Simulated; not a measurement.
# Li on a Mg(100) slab cut from the P6_3/mmc phase: a line through an energy map

Computed with an electronic-structure code (DFT PBE, scalar-relativistic, plane waves, PAW, unless a step's input says otherwise).

## (1) The starting structure

It takes space group Pm (No. 6, monoclinic). The conventional cell has a = 5.138 Å, b = 6.420 Å, c = 19.164 Å, α = 90.00°, β = 90.00°, γ = 90.00°. Mg (site symmetry m) is surrounded by 8 Mg at 3.17 to 3.29 Å. Mg (site symmetry 1) has 10 Mg at 3.17 to 3.22 Å as nearest neighbours. Mg (site symmetry 1) has 10 Mg at 3.13 to 3.29 Å as nearest neighbours. Mg (site symmetry m) is surrounded by 8 Mg at 3.13 to 3.21 Å. Li (site symmetry m) has 1 Mg at 2.69 Å as nearest neighbours.

Structure file:

```cif
data_structure
_symmetry_space_group_name_H-M 'P 1'
_symmetry_Int_Tables_number 1
_cell_length_a 6.4201
_cell_length_b 5.1379
_cell_length_c 19.1645
_cell_angle_alpha 90.000
_cell_angle_beta 90.000
_cell_angle_gamma 90.000
_cell_volume 632.16
loop_
_atom_site_label
_atom_site_type_symbol
_atom_site_fract_x
_atom_site_fract_y
_atom_site_fract_z
_atom_site_occupancy
Mg1 Mg 0.00000 0.75000 0.20872 1
Mg2 Mg 0.50000 0.75000 0.20872 1
Mg3 Mg 0.25000 0.25000 0.25707 1
Mg4 Mg 0.75000 0.25000 0.25707 1
Mg5 Mg 0.25000 0.75000 0.35872 1
Mg6 Mg 0.75000 0.75000 0.35872 1
Mg7 Mg 0.00000 0.25000 0.39993 1
Mg8 Mg 0.50000 0.25000 0.39993 1
Li1 Li 0.00000 0.50000 0.52302 1
```

This is the start of the line's first point, built on a substrate relaxed beforehand with the same method.

## (2) What is varied

Atoms count from 1 in the order of the input.

Li is moved over the surface cell; relaxed at each place: the height of the adsorbate's atoms; substrate rigid; the origin of the map has the adsorbate above Mg7.

- position of Li9 along the first surface vector, from above Mg7: 8 values from 0.000 to 0.875, periodic
- position of Li9 along the second surface vector, from above Mg7: 8 values from 0.000 to 0.875, periodic

Relaxed at each point: the height of the adsorbate's atoms; substrate rigid. Points are written as (first, second).

The two vectors of the plane (Å): (3.210, 0.000, 0.000); (0.000, 5.138, 0.000).

## (3) Grid point (0/8, 2/8) of the map's two axes

Contents of input.yaml:

```yaml
crystal:
  lattice:
    - [6.4201385733, 0.0, 0.0]
    - [0.0, 5.1379129567, 0.0]
    - [0.0, 0.0, 19.1644777215]
  atoms:
    - { symbol: Mg, position: [0.0, 0.75, 0.2087194892] }
    - { symbol: Mg, position: [0.5, 0.75, 0.2087194892] }
    - { symbol: Mg, position: [0.25, 0.25, 0.2570728644] }
    - { symbol: Mg, position: [0.75, 0.25, 0.2570728644] }
    - { symbol: Mg, position: [0.25, 0.75, 0.3587181854] }
    - { symbol: Mg, position: [0.75, 0.75, 0.3587181854] }
    - { symbol: Mg, position: [0.0, 0.25, 0.3999314687] }
    - { symbol: Mg, position: [0.5, 0.25, 0.3999314687] }
    - { symbol: Li, position: [0.0, 0.5, 0.5230153309] }
basis:
  ecutwfc: 420
kpoints:
  mp_grid: { grid: [4, 5, 1] }
hamiltonian:
  xc: pbe
scf:
  occupations: { method: gaussian, width: 0.1 }
output:
  forces: true
  eigenvalues: true
relax:
  adjacent_minimum: "off"
  f_tol: 0.025
  max_steps: 16
  constraints: [{ sites: [0, 1, 2, 3, 4, 5, 6, 7] }, { sites: [8], fix: xy }]
efield:
  axis: 3
  dipole_correction: true
  ramp_width: 0.04
```

Launch:

```
> dft run input.yaml --threads 4 --pin off --max-ram 12288MiB --backend cpu --events-out ev --progress --plain --runs-dir out
```

What time and memory should one allow on 4 threads of AMD EPYC 9R45 (Zen 5), shared host?

About 6.7 s, with a peak of 1.1 GiB.
